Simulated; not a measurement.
# Tb3Si: from a guess to a relaxed structure, part 3 of 3

The task: take a trial cell of Tb3Si to zero force and stress.

DFT PBE, scalar-relativistic, plane waves, PAW; 4f electrons in the core of a trivalent norm-conserving potential. The steps go on from the part before.

## Step 4: Relaxation on the finer mesh

The end of the coarse run is made exact in the group found at a tolerance of 0.06 Å and reduced to its primitive cell.

Contents of input.yaml:

```yaml
crystal:
  lattice:
    - [3.1502507992, 0.0, 0.0]
    - [0.0, 3.1502507992, 0.0]
    - [0.0, 0.0, 12.1996348414]
  atoms:
    - { symbol: Tb, position: [0.0, 0.0, 0.2282679236] }
    - { symbol: Tb, position: [0.0, 0.0, 0.5] }
    - { symbol: Tb, position: [0.0, 0.0, 0.7717320764] }
    - { symbol: Si, position: [0.0, 0.0, 0.0] }
basis:
  ecutwfc: 690
kpoints:
  mp_grid: { grid: [14, 14, 4] }
hamiltonian:
  xc: pbe
  pseudopotentials:
    kind: paw
    paw: { Tb: "pseudopotentials/pbe/nc/lanthanide_3plus/Tb.nc.paw" }
scf:
  occupations: { method: gaussian, width: 0.1 }
output:
  forces: true
  stress: true
  eigenvalues: true
  write_density: true
  write_potential: true
  elf: true
  volumetric_format: npy
relax:
  adjacent_minimum: "off"
  f_tol: 0.01
  max_steps: 80
  cell: { stress_tol: 0.05 }
```

Launch:

```sh
$ dft run input.yaml --threads 1 --pin off --max-ram 2560MiB --backend cpu --events-out ev --progress --plain --runs-dir out
```

What it wrote:

```text
Warning: RAYON_NUM_THREADS=1 ignored (pool sized by the plan → 1); use --threads N
Tb: read from a norm-conserving record beside PAW files; such a site has no one-centre terms, and under a hybrid no exact exchange with its core (scaled_semilocal), whatever hamiltonian.pseudopotentials.frozen_core_exchange says
Engine: dft, aarch64-unknown-linux-gnu
Pseudopotentials: kind: paw
Pseudopotential: Tb, nc, valence charge 11, recommended cutoff 680.284656 eV (normal), <dir>
Pseudopotential: Si, paw, valence charge 4, recommended cutoff 420 eV (normal), Si.paw
Functional definition: PBE
  parameter kappa = 0.804
  parameter beta = 0.06672455060314922
  exchange = pbe_x(kappa = kappa, mu = beta*pi^2/3)
  correlation = pbe_c(beta = beta)
Crystal: 4 atoms, lattice volume = 121.070 Å³
Basis set: ecut = 690 eV, 5021 PW (Γ), exchange–correlation on 54×54×216 points (8 copies of the dense FFT grid, shifted against one another)
Bands: 23, of which v1, the nominal top of the filled ones, is band 19 counted from 1 (18 counted from 0)
Symmetry: 16 space group operations
Space group: P4/mmm (ITA 123), of the structure as read, at distance tolerance 4.9e-5 Å
k-points: 108 of 784
Non-local potential: Tb, projectors of the file, l = 0: 2, l = 1: 2, l = 2: 2, l = 3: 1
Non-local potential: Si, projectors of the file, l = 0: 2, l = 1: 2, l = 2: 2
PAW form: soft (Blöchl's): semilocal exchange-correlation on the pseudo side does not see the compensation charge
PAW one-centre angular grid: Si, 110 points (default); XC on 64 Gauss nodes
Initial density: superposition of atomic densities (chi_scale 0.1, normalization cell)
Initial wavefunctions: pseudopotential atomic-orbital guess
Functional: x = pbe(κ = 0.804, μ = 0.2195149727645171), c = pbe(β = 0.06672455060314922)
SCF iter   1: F=—  HF=-4114.330143 eV  |F-HF|=—  |Δ(HF+E_count)|=         —  Δρ=1.98e-2  dr2=6.65e-1  ethr=3.10e-3  ⟨swp⟩=7.2  Hψ=11135  notcnv=0
preconditioner: auto → Kerker (q_TF=auto, 2.239 Å⁻¹)  [metal: Δε(μ)=0.004 eV  Ē_g=3.043 eV  σ=0.100 eV  W_gap=0.02  n_scr=20 (ndim 8)  ℏωp=12.2 eV  f_vac=0.000  D(μ)=6.47/eV (n_scr^D=68)]
SCF iter   2: F=—  HF=-4114.247933 eV  |F-HF|=—  |Δ(HF+E_count)|=   8.22e-2  Δρ=1.16e-2  dr2=1.94e-1  ethr=1.80e-3  ⟨swp⟩=1.5  Hψ=3461  notcnv=0  defer=1
SCF iter   3: F=—  HF=-4114.211404 eV  |F-HF|=—  |Δ(HF+E_count)|=   3.65e-2  Δρ=3.60e-3  dr2=2.63e-2  ethr=5.23e-4  ⟨swp⟩=2.8  Hψ=3580  notcnv=0  defer=4
SCF iter   4: F=—  HF=-4114.208044 eV  |F-HF|=—  |Δ(HF+E_count)|=   3.36e-3  Δρ=7.94e-4  dr2=7.12e-3  ethr=7.11e-5  ⟨swp⟩=2.5  Hψ=3334  notcnv=0  defer=4
SCF iter   5: F=—  HF=-4114.207911 eV  |F-HF|=—  |Δ(HF+E_count)|=   1.33e-4  Δρ=1.82e-4  dr2=1.31e-4  ethr=1.92e-5  ⟨swp⟩=1.3  Hψ=2518  notcnv=0  defer=4
SCF iter   6: F=—  HF=-4114.207902 eV  |F-HF|=—  |Δ(HF+E_count)|=   9.22e-6  Δρ=5.12e-5  dr2=1.53e-5  ethr=3.55e-7  ⟨swp⟩=2.9  Hψ=3679  notcnv=0  defer=4
SCF iter   7: F=—  HF=-4114.208068 eV  |F-HF|=—  |Δ(HF+E_count)|=   1.66e-4  Δρ=1.09e-5  dr2=2.25e-7  ethr=4.12e-8  ⟨swp⟩=2.0  Hψ=3305  notcnv=0  defer=6
SCF iter   8: F=-4114.208068 eV  HF=-4114.208068 eV  |F-HF|=4.79e-9  |Δ(HF+E_count)|=   4.19e-8  Δρ=2.32e-6  dr2=1.42e-8  ethr=2.70e-10  ⟨swp⟩=15.8  Hψ=21318  notcnv=0
SCF 1 converged in 8 iterations: F = -4114.208068 eV  dr2 = 1.42e-8
relax step   1: F+E_penalty+E_count = -4114.20806820 eV  Δ(F+E_penalty+E_count) = +0.000e0 eV  max|allowed force component| = 3.198e-2 eV/Å  Δτ_max = 0.0000 Å  P = +0.085 GPa  Ω = 121.070 Å³  (8 SCF iters, dr2 threshold 1.00e-7 eV, accepted)
Crystal: 4 atoms, lattice volume = 121.151 Å³
Basis set: ecut = 690 eV, 5029 PW (Γ), exchange–correlation on 54×54×216 points (8 copies of the dense FFT grid, shifted against one another)
Initial density: handed on by an earlier stage of this run
Initial wavefunctions: those handed on with the density
iter 1 solved again at ethr=1.35e-5 eV; its pass at ethr=3.10e-3 eV (dr2=5.00e-3 eV) is discarded
SCF iter   1: F=—  HF=-4114.209892 eV  |F-HF|=—  |Δ(HF+E_count)|=         —  Δρ=9.76e-4  dr2=5.64e-3  ethr=1.35e-5  ⟨swp⟩=2.3  Hψ=15795  notcnv=0
preconditioner: auto → Kerker (q_TF=auto, 2.239 Å⁻¹)  [metal: Δε(μ)=0.006 eV  Ē_g=3.019 eV  σ=0.100 eV  W_gap=0.03  n_scr=20 (ndim 8)  ℏωp=12.2 eV  f_vac=0.000  D(μ)=6.75/eV (n_scr^D=68)]
SCF iter   2: F=—  HF=-4114.209403 eV  |F-HF|=—  |Δ(HF+E_count)|=   4.89e-4  Δρ=4.37e-4  dr2=5.54e-4  ethr=1.35e-5  ⟨swp⟩=1.3  Hψ=2523  notcnv=0
SCF iter   3: F=—  HF=-4114.209281 eV  |F-HF|=—  |Δ(HF+E_count)|=   1.23e-4  Δρ=1.41e-4  dr2=1.34e-4  ethr=1.50e-6  ⟨swp⟩=2.0  Hψ=2840  notcnv=0
SCF iter   4: F=—  HF=-4114.209437 eV  |F-HF|=—  |Δ(HF+E_count)|=   1.57e-4  Δρ=4.59e-5  dr2=7.21e-6  ethr=3.61e-7  ⟨swp⟩=1.9  Hψ=2910  notcnv=0
SCF iter   5: F=-4114.209436 eV  HF=-4114.209436 eV  |F-HF|=1.58e-7  |Δ(HF+E_count)|=   1.30e-6  Δρ=1.25e-5  dr2=3.39e-7  ethr=1.08e-9  ⟨swp⟩=13.4  Hψ=23808  notcnv=0
SCF 2 converged in 5 iterations: F = -4114.209436 eV  dr2 = 3.39e-7
relax step   2: F+E_penalty+E_count = -4114.20943580 eV  Δ(F+E_penalty+E_count) = -1.368e-3 eV  max|allowed force component| = 2.793e-2 eV/Å  Δτ_max = 0.0028 Å  P = -0.050 GPa  Ω = 121.151 Å³  energy of the carried Pulay correction = -3.052e-6 eV  (5 SCF iters, dr2 threshold 4.00e-7 eV, accepted)
Crystal: 4 atoms, lattice volume = 121.137 Å³
Basis set: ecut = 690 eV, 5005 PW (Γ), exchange–correlation on 54×54×216 points (8 copies of the dense FFT grid, shifted against one another)
iter 1 solved again at ethr=2.41e-5 eV; its pass at ethr=3.10e-3 eV (dr2=8.91e-3 eV) is discarded
SCF iter   1: F=—  HF=-4114.209883 eV  |F-HF|=—  |Δ(HF+E_count)|=         —  Δρ=8.39e-4  dr2=9.16e-3  ethr=2.41e-5  ⟨swp⟩=2.7  Hψ=15641  notcnv=0
preconditioner: auto → Kerker (q_TF=auto, 2.239 Å⁻¹)  [metal: Δε(μ)=0.001 eV  Ē_g=3.035 eV  σ=0.100 eV  W_gap=0.01  n_scr=20 (ndim 8)  ℏωp=12.2 eV  f_vac=0.000  D(μ)=6.62/eV (n_scr^D=68)]
SCF iter   2: F=—  HF=-4114.209509 eV  |F-HF|=—  |Δ(HF+E_count)|=   3.74e-4  Δρ=4.07e-4  dr2=8.18e-4  ethr=2.41e-5  ⟨swp⟩=1.1  Hψ=2495  notcnv=0
SCF iter   3: F=—  HF=-4114.209406 eV  |F-HF|=—  |Δ(HF+E_count)|=   1.03e-4  Δρ=1.66e-4  dr2=3.61e-4  ethr=2.21e-6  ⟨swp⟩=1.7  Hψ=2687  notcnv=0
SCF iter   4: F=—  HF=-4114.209378 eV  |F-HF|=—  |Δ(HF+E_count)|=   2.78e-5  Δρ=4.03e-5  dr2=4.49e-6  ethr=9.75e-7  ⟨swp⟩=1.7  Hψ=2618  notcnv=0
SCF iter   5: F=—  HF=-4114.209543 eV  |F-HF|=—  |Δ(HF+E_count)|=   1.65e-4  Δρ=1.53e-5  dr2=2.65e-6  ethr=1.21e-8  ⟨swp⟩=2.5  Hψ=4097  notcnv=0
SCF iter   6: F=—  HF=-4114.209542 eV  |F-HF|=—  |Δ(HF+E_count)|=   1.24e-7  Δρ=3.25e-6  dr2=7.31e-8  ethr=7.16e-9  ⟨swp⟩=1.3  Hψ=2533  notcnv=0
SCF iter   7: F=-4114.209542 eV  HF=-4114.209542 eV  |F-HF|=4.79e-9  |Δ(HF+E_count)|=   4.98e-9  Δρ=1.08e-6  dr2=6.35e-9  ethr=1.32e-10  ⟨swp⟩=12.7  Hψ=19575  notcnv=0
SCF 3 converged in 7 iterations: F = -4114.209542 eV  dr2 = 6.35e-9
relax step   3: F+E_penalty+E_count = -4114.20954250 eV  Δ(F+E_penalty+E_count) = -1.067e-4 eV  max|allowed force component| = 1.949e-2 eV/Å  Δτ_max = 0.0112 Å  P = +0.012 GPa  Ω = 121.137 Å³  energy of the carried Pulay correction = -2.535e-6 eV  (7 SCF iters, dr2 threshold 4.88e-8 eV, accepted)
Crystal: 4 atoms, lattice volume = 121.084 Å³
Basis set: ecut = 690 eV, 4997 PW (Γ), exchange–correlation on 54×54×216 points (8 copies of the dense FFT grid, shifted against one another)
iter 1 solved again at ethr=4.92e-6 eV; its pass at ethr=3.10e-3 eV (dr2=1.82e-3 eV) is discarded
SCF iter   1: F=—  HF=-4114.209581 eV  |F-HF|=—  |Δ(HF+E_count)|=         —  Δρ=3.63e-4  dr2=1.88e-3  ethr=4.92e-6  ⟨swp⟩=2.6  Hψ=15428  notcnv=0
preconditioner: auto → Kerker (q_TF=auto, 2.239 Å⁻¹)  [metal: Δε(μ)=0.003 eV  Ē_g=3.026 eV  σ=0.100 eV  W_gap=0.01  n_scr=20 (ndim 8)  ℏωp=12.2 eV  f_vac=0.000  D(μ)=6.71/eV (n_scr^D=68)]
SCF iter   2: F=—  HF=-4114.209512 eV  |F-HF|=—  |Δ(HF+E_count)|=   6.90e-5  Δρ=1.74e-4  dr2=1.66e-4  ethr=4.92e-6  ⟨swp⟩=1.1  Hψ=2495  notcnv=0
SCF iter   3: F=—  HF=-4114.209488 eV  |F-HF|=—  |Δ(HF+E_count)|=   2.41e-5  Δρ=7.09e-5  dr2=7.06e-5  ethr=4.50e-7  ⟨swp⟩=1.7  Hψ=2682  notcnv=0
SCF iter   4: F=—  HF=-4114.209484 eV  |F-HF|=—  |Δ(HF+E_count)|=   4.35e-6  Δρ=1.84e-5  dr2=1.03e-6  ethr=1.91e-7  ⟨swp⟩=1.6  Hψ=2635  notcnv=0
SCF iter   5: F=—  HF=-4114.209652 eV  |F-HF|=—  |Δ(HF+E_count)|=   1.68e-4  Δρ=7.01e-6  dr2=5.14e-7  ethr=2.79e-9  ⟨swp⟩=2.4  Hψ=3896  notcnv=0
SCF iter   6: F=-4114.209652 eV  HF=-4114.209652 eV  |F-HF|=5.55e-9  |Δ(HF+E_count)|=   2.31e-8  Δρ=1.48e-6  dr2=9.39e-9  ethr=6.41e-11  ⟨swp⟩=11.0  Hψ=19420  notcnv=0
SCF 4 converged in 6 iterations: F = -4114.209652 eV  dr2 = 9.39e-9
relax step   4: F+E_penalty+E_count = -4114.20965189 eV  Δ(F+E_penalty+E_count) = -1.094e-4 eV  max|allowed force component| = 1.443e-5 eV/Å  Δτ_max = 0.0049 Å  P = -0.001 GPa  Ω = 121.084 Å³  energy of the carried Pulay correction = -5.186e-7 eV  (6 SCF iters, dr2 threshold 2.37e-8 eV, accepted)
Initial wavefunctions: pseudopotential atomic-orbital guess (no wavefunctions were taken with the density)
iter 1 solved again at ethr=3.25e-7 eV; its pass at ethr=3.10e-3 eV (dr2=1.20e-4 eV) is discarded
SCF iter   1: F=—  HF=-4114.209491 eV  |F-HF|=—  |Δ(HF+E_count)|=         —  Δρ=4.60e-6  dr2=1.78e-8  ethr=3.25e-7  ⟨swp⟩=4.2  Hψ=19586  notcnv=0
eigensolver tolerance schedule: the retry pair's looser diagonalisation over-reported the residual by 6756.10 of it (diagonalisation noise at 2.43 of the residual, at the tolerance the schedule requests for it); recorded, not acted on — ethr = c·dr2/N_el stays at c = 1.0e-1
preconditioner: auto → Kerker (q_TF=auto, 2.239 Å⁻¹)  [metal: Δε(μ)=0.004 eV  Ē_g=3.029 eV  σ=0.100 eV  W_gap=0.02  n_scr=20 (ndim 8)  ℏωp=12.2 eV  f_vac=0.000  D(μ)=6.69/eV (n_scr^D=68)]
SCF iter   2: F=—  HF=-4114.209659 eV  |F-HF|=—  |Δ(HF+E_count)|=   1.68e-4  Δρ=2.51e-6  dr2=3.21e-9  ethr=4.81e-11  ⟨swp⟩=4.4  Hψ=5718  notcnv=0
SCF iter   3: F=—  HF=-4114.209659 eV  |F-HF|=—  |Δ(HF+E_count)|=   2.64e-9  Δρ=9.67e-7  dr2=1.72e-9  ethr=8.68e-12  ⟨swp⟩=1.6  Hψ=2679  notcnv=0
SCF iter   4: F=—  HF=-4114.209659 eV  |F-HF|=—  |Δ(HF+E_count)|=  4.25e-10  Δρ=3.05e-7  dr2=2.51e-10  ethr=4.64e-12  ⟨swp⟩=1.5  Hψ=2557  notcnv=0
SCF iter   5: F=—  HF=-4114.209659 eV  |F-HF|=—  |Δ(HF+E_count)|=  1.82e-12  Δρ=1.68e-7  dr2=1.39e-10  ethr=1.00e-12  ⟨swp⟩=1.6  Hψ=2596  notcnv=0
SCF iter   6: F=-4114.209659 eV  HF=-4114.209659 eV  |F-HF|=1.18e-11  |Δ(HF+E_count)|=  9.09e-13  Δρ=4.38e-8  dr2=1.32e-11  ethr=1.00e-12  ⟨swp⟩=8.0  Hψ=13655  notcnv=0
SCF 5 converged in 6 iterations: F = -4114.209659 eV  dr2 = 1.32e-11
relax step   5: F+E_penalty+E_count = -4114.20965904 eV  Δ(F+E_penalty+E_count) = -7.152e-6 eV  max|allowed force component| = 4.749e-5 eV/Å  Δτ_max = 0.0000 Å  P = -0.001 GPa  Ω = 121.084 Å³  stress off target by 9.28e-4 GPa  SCF on the basis re-selected at this cell (its energy is not comparable with the rows above)  (6 SCF iters)
basis re-selected at this cell: Δ(F+E_penalty+E_count) = -7.152e-6 eV, ΔP = +0.000 GPa vs the last step (what re-selecting the basis moved, of the pressure what is left beyond the Pulay correction that the steps carried, after the strain that the cell walked since its last selection, with what the two solves' SCF thresholds leave and, on support functions, any second-order correction that the steps lacked; it is no measure of the basis error at this ecutwfc). This SCF's stress stands 9.28e-4 GPa from its target on what of the cell is left free (relax.cell.stress_tol is 5.00e-2 GPa) and its largest allowed force component is 4.75e-5 eV/Å (relax.f_tol is 1.00e-2 eV/Å): within both
SCF converged after 6 iterations
Free energy (F): -4114.209659 eV
Harris-Foulkes:  -4114.209659 eV  (|F-HF|=1.18e-11)
Internal energy: -4114.176198 eV  (E = F + TS)
E sigma→0 (E₀):  -4114.192928 eV
Entropy (-TS):   -0.033461 eV (-8.365 meV/atom)
Fermi energy:    8.935192 eV
--- Per-component energies (eV) ---
  E_band       = -378.978091
  E_kinetic    = 883.369213
  E_local      = -2022.322291  (includes V_loc(G=0)·N_el)
  E_nonlocal   = 120.674306
  E_hartree    = 638.962473
  E_xc         = -933.749294
  E_vxc        = -636.889823  (∫ρ·V_xc dr)
  E_paw        = -511.993273  (= ΣΔE_a)
  E_vpaw       = -1.734367  (= ΣTr[D̂ρ^β])
  E_aug_tail   = 0.000001  (compensation charges beyond the density's cutoff)
  E_ewald      = -2289.117332
  E_smearing   = -0.033461  (= −TS)
  E_closure    = 0.000000  (closes the sum)
  Σ components = -4114.209659   (vs F -4114.209659, Δ=0.00e0)
--- Forces (eV/Å), atoms counted from 1 ---
  atom   1  Tb    -0.00000000     0.00000000    -0.00004749
  atom   2  Tb    -0.00000000     0.00000000     0.00000000
  atom   3  Tb     0.00000000    -0.00000000     0.00004749
  atom   4  Si    -0.00000000     0.00000000     0.00000000
  max |Σ_I F_I| component: 2.03e-20 eV/Å
--- Stress (GPa, compression-positive) ---
       -0.000928      -0.000000      -0.000000
       -0.000000      -0.000928      -0.000000
       -0.000000      -0.000000       0.000116
  P = ⅓ Tr σ = -0.0006 GPa (-0.006 kbar)
--- Band table (eV; the first three rows and the last of 108) ---
  k-point 0: bands = ["-37.1487", "-36.9096", "-36.9084", "-14.1162", "-13.6901", "-13.5306", "-13.3077", "-13.3077", "-13.1252", "-13.1252", "-13.1228", "-13.1228", "0.5036", "4.8493", "5.0989", "6.7071", "7.4376", "8.2361", "8.4782", "8.5122", "8.6693", "9.1874", "12.5741"]
  k-point 1: bands = ["-37.1487", "-36.9096", "-36.9083", "-14.1170", "-13.6869", "-13.5332", "-13.3077", "-13.3077", "-13.1252", "-13.1252", "-13.1227", "-13.1227", "0.5073", "4.5990", "5.4891", "6.4915", "7.4813", "8.2385", "8.5044", "8.5711", "8.6749", "9.1353", "12.4329"]
  k-point 2: bands = ["-37.1487", "-36.9096", "-36.9083", "-14.1177", "-13.6835", "-13.5358", "-13.3077", "-13.3077", "-13.1252", "-13.1252", "-13.1227", "-13.1227", "0.5111", "4.4741", "5.9704", "6.0742", "7.5118", "8.2409", "8.4969", "8.6800", "8.6841", "9.0617", "12.3629"]
  k-point 107: bands = ["-36.9588", "-36.7176", "-36.7165", "-14.2870", "-14.2870", "-14.1086", "-14.1086", "-14.1026", "-14.1026", "-13.8168", "-13.4045", "-13.2852", "4.7583", "6.8827", "7.2374", "7.4594", "7.4594", "7.6663", "8.9023", "9.1135", "9.1135", "9.6639", "9.6639"]
--- Relaxed structure (4 steps of the walk, 4 accepted, 1 SCFs on fresh bases) ---
  F+E_penalty+E_count = -4114.20965904 eV   max|allowed force component| = 4.749e-5 eV/Å   (the final SCF, on the basis selected at the relaxed cell)
  cell:  # Å, volume = 121.0838 Å³
    - [3.141101768892457, -2.452843921642803e-34, -2.452843921642803e-34]
    - [-2.452843921642803e-34, 3.1411017688924576, -8.814907843403823e-35]
    - [-1.4841973144739796e-33, -3.413653823290153e-34, 12.272193495805709]
  atoms:
    - { symbol: Tb, position: [-1.3348895908816463e-33, -3.104550596836625e-36, 0.22798022567171922] }
    - { symbol: Tb, position: [-2.3886382440612985e-34, 2.1493042593484418e-36, 0.5] }
    - { symbol: Tb, position: [-1.5068339316295212e-33, -3.104550596836625e-36, 0.7720197743282806] }
    - { symbol: Si, position: [3.0805873469172975e-33, 4.0597969343248244e-36, 1.7774338110616498e-20] }
```

Run time: 5.5 min. Hardware: 1 thread of Arm Neoverse N1, shared host; peak memory 0.73 GiB.

The steps of the relaxation:

```csv
step,energy from step 1 (eV/cell),largest force component (eV/Å),pressure (GPa),volume (Å³)
1,0.0000,0.0320,0.09,121.07
2,-0.0014,0.0279,-0.05,121.15
3,-0.0015,0.0195,0.01,121.14
4,-0.0016,0.0000,0.00,121.08
5,-0.0016,0.0000,0.00,121.08
```

Step 1 is the start. Step 5 repeats the geometry before it on a plane-wave basis chosen anew for that cell, so its energy need not be comparable with the rows above.

|  | before | after | change |
| --- | --- | --- | --- |
| a (Å) | 3.150 | 3.141 | -0.3 % |
| b (Å) | 3.150 | 3.141 | -0.3 % |
| c (Å) | 12.200 | 12.272 | +0.6 % |
| volume (Å³/atom) | 30.27 | 30.27 | 0.0 % |
| shortest distance (Å) | 2.785 | 2.798 | +0.5 % |
| space group (0.01 Å) | P4/mmm | P4/mmm | same |

Forces and stress were held to the start's 16 operations: a distortion of lower symmetry was not tested.

Density in a lattice plane of the grid's cell (edges 3.14 and 12.27 Å, at 0.000 of the third edge), which holds Tb and Si.

Ten even steps from ' ' (0.03 e/Å³) to '@' (2.65 e/Å³):
```
....      ..
..          
--..      ..
##@@..  ..@@
++@@..  ..@@
==::      ::
            
            
@@++      ++
..@@::  ::@@
@@++      ++
            
            
==::      ::
++@@..  ..@@
##@@..  ..@@
--..      ..
..          
....      ..
            
```
Columns run along the first of these edges and rows up along the second, over one cell in 6 and 20 even steps from the bottom left corner. Atoms in the plane (fractional): Tb at (1.00, 0.23), Tb at (1.00, 0.50), Tb at (1.00, 0.77), Si at (0.00, 0.00).

ELF in the same plane.

Values, 12 rows by 6 columns:
```
0.89 0.84 0.59 0.34 0.59 0.84
0.82 0.62 0.14 0.15 0.14 0.62
0.27 0.81 0.41 0.17 0.41 0.81
0.21 0.14 0.21 0.40 0.21 0.14
0.53 0.29 0.15 0.31 0.15 0.29
0.00 0.76 0.49 0.18 0.49 0.76
0.53 0.29 0.15 0.31 0.15 0.29
0.21 0.14 0.21 0.40 0.21 0.14
0.27 0.81 0.41 0.17 0.41 0.81
0.82 0.62 0.14 0.15 0.14 0.62
0.89 0.84 0.59 0.34 0.59 0.84
0.74 0.50 0.69 0.43 0.69 0.50
```
Columns run along the first of these edges and rows up along the second, over one cell in 6 and 12 even steps from the bottom left corner. Atoms in the plane (fractional): Tb at (1.00, 0.23), Tb at (1.00, 0.50), Tb at (1.00, 0.77), Si at (0.00, 0.00).

Both are smooth fields of the valence electrons: close to the nuclei they are not physical.

Outside the cores ELF peaks at 0.91 on the Si–Tb line, 1.0 Å from Si; 0.60 between the atoms, 2.2 Å from Tb.

## Step 5: Changing settings: ecutwfc 350 eV, eigensolver.kind davidson

Contents of input.yaml:

```yaml
crystal:
  lattice:
    - [3.1411017689, 0.0, 0.0]
    - [0.0, 3.1411017689, 0.0]
    - [0.0, 0.0, 12.2721934958]
  atoms:
    - { symbol: Tb, position: [0.0, 0.0, 0.2279802257] }
    - { symbol: Tb, position: [0.0, 0.0, 0.5] }
    - { symbol: Tb, position: [0.0, 0.0, 0.7720197743] }
    - { symbol: Si, position: [0.0, 0.0, 0.0] }
basis:
  ecutwfc: "350 eV"
kpoints:
  mp_grid: { grid: [14, 14, 4] }
hamiltonian:
  xc: pbe
  pseudopotentials:
    kind: paw
    paw: { Tb: "pseudopotentials/pbe/nc/lanthanide_3plus/Tb.nc.paw" }
scf:
  occupations: { method: gaussian, width: 0.1 }
  eigensolver: { kind: davidson }
output:
  forces: true
  eigenvalues: true
  stress: true
```

Launch:

```sh
$ dft run input.yaml --threads 1 --pin off --max-ram 2560MiB --backend cpu --events-out ev --progress --plain --runs-dir out
```

What it wrote, cut to the lines that bear on the results:

```text
Warning: basis.ecutwfc = 350 eV is below the records' recommended 680.284656 eV, and the density's cutoff is lower with it unless basis.ecutrho_ratio is high enough to keep the records' density cutoff: compare with a run at a higher cutoff
Warning: RAYON_NUM_THREADS=1 ignored (pool sized by the plan → 1); use --threads N
Tb: read from a norm-conserving record beside PAW files; such a site has no one-centre terms, and under a hybrid no exact exchange with its core (scaled_semilocal), whatever hamiltonian.pseudopotentials.frozen_core_exchange says
[...]
Pseudopotentials: kind: paw
[...]
Entropy (-TS):   -0.032773 eV (-8.193 meV/atom)
Fermi energy:    8.932071 eV
[...]
--- Forces (eV/Å), atoms counted from 1 ---
  atom   1  Tb     0.00000000     0.00000000     0.02391946
  atom   2  Tb    -0.00000000    -0.00000000     0.00000000
  atom   3  Tb     0.00000000     0.00000000    -0.02391946
  atom   4  Si     0.00000000     0.00000000     0.00000000
[...]
--- Stress (GPa, compression-positive) ---
       -0.363509       0.000000       0.000000
        0.000000      -0.363509       0.000000
        0.000000       0.000000      -0.193950
  P = ⅓ Tr σ = -0.3070 GPa (-3.070 kbar)
--- Band table (eV; the first three rows and the last of 108) ---
[... band rows left out ...]
[...]
```

Run time: 30 s. Hardware: 1 thread of Arm Neoverse N1, shared host; peak memory 0.36 GiB.

```tsv
run	ending	energy change	pressure (GPa)	gap (eV)	force (eV/Å)	cycles	time
step 4	converged	0	0.0	0.00	0.00	-	5.5 min
variant	converged	+812.4 meV/atom	-0.3	0.00	0.02	9	30 s
```

Changing the cutoff and solver moves the energy by +812.4 meV/atom, and the pressure goes from 0.0 to -0.3 GPa and the largest force goes from 0.00 to 0.02 eV/Å. The lower cutoff gives the higher energy: the smaller basis describes the state less well. The log warns that the cutoff is under what these potentials recommend, so the shift is basis error. These settings are too coarse to quote as the system's properties.

## Step 6: Summary of results

What follows sums up all 3 parts. Changes of volume or cell count from the first structure of part 1.

```
                              quantity                                                                       value
symmetry at the end (tolerance 0.05 Å)                                                space group P4/mmm (No. 123)
                     conventional cell  a = 3.141 Å, b = 3.141 Å, c = 12.272 Å, α = 90.00°, β = 90.00°, γ = 90.00°
                                volume                                                               30.27 Å³/atom
              energy over the elements                                                               +0.74 eV/atom
                       gap on the mesh                                                                none (metal)
```

In words: The space group P4/mmm (No. 123) is kept, and the volume per atom grows by 28.8 % from the first guess. With a positive formation energy it can't be a ground state. No finished test with a distortion of lower symmetry is shown, so the end may be a saddle point. The runs treat Tb without spin-orbit coupling. The lanthanide's 4f electrons sit in the core of its potential, so it is trivalent by construction and shows no f bands or moments.

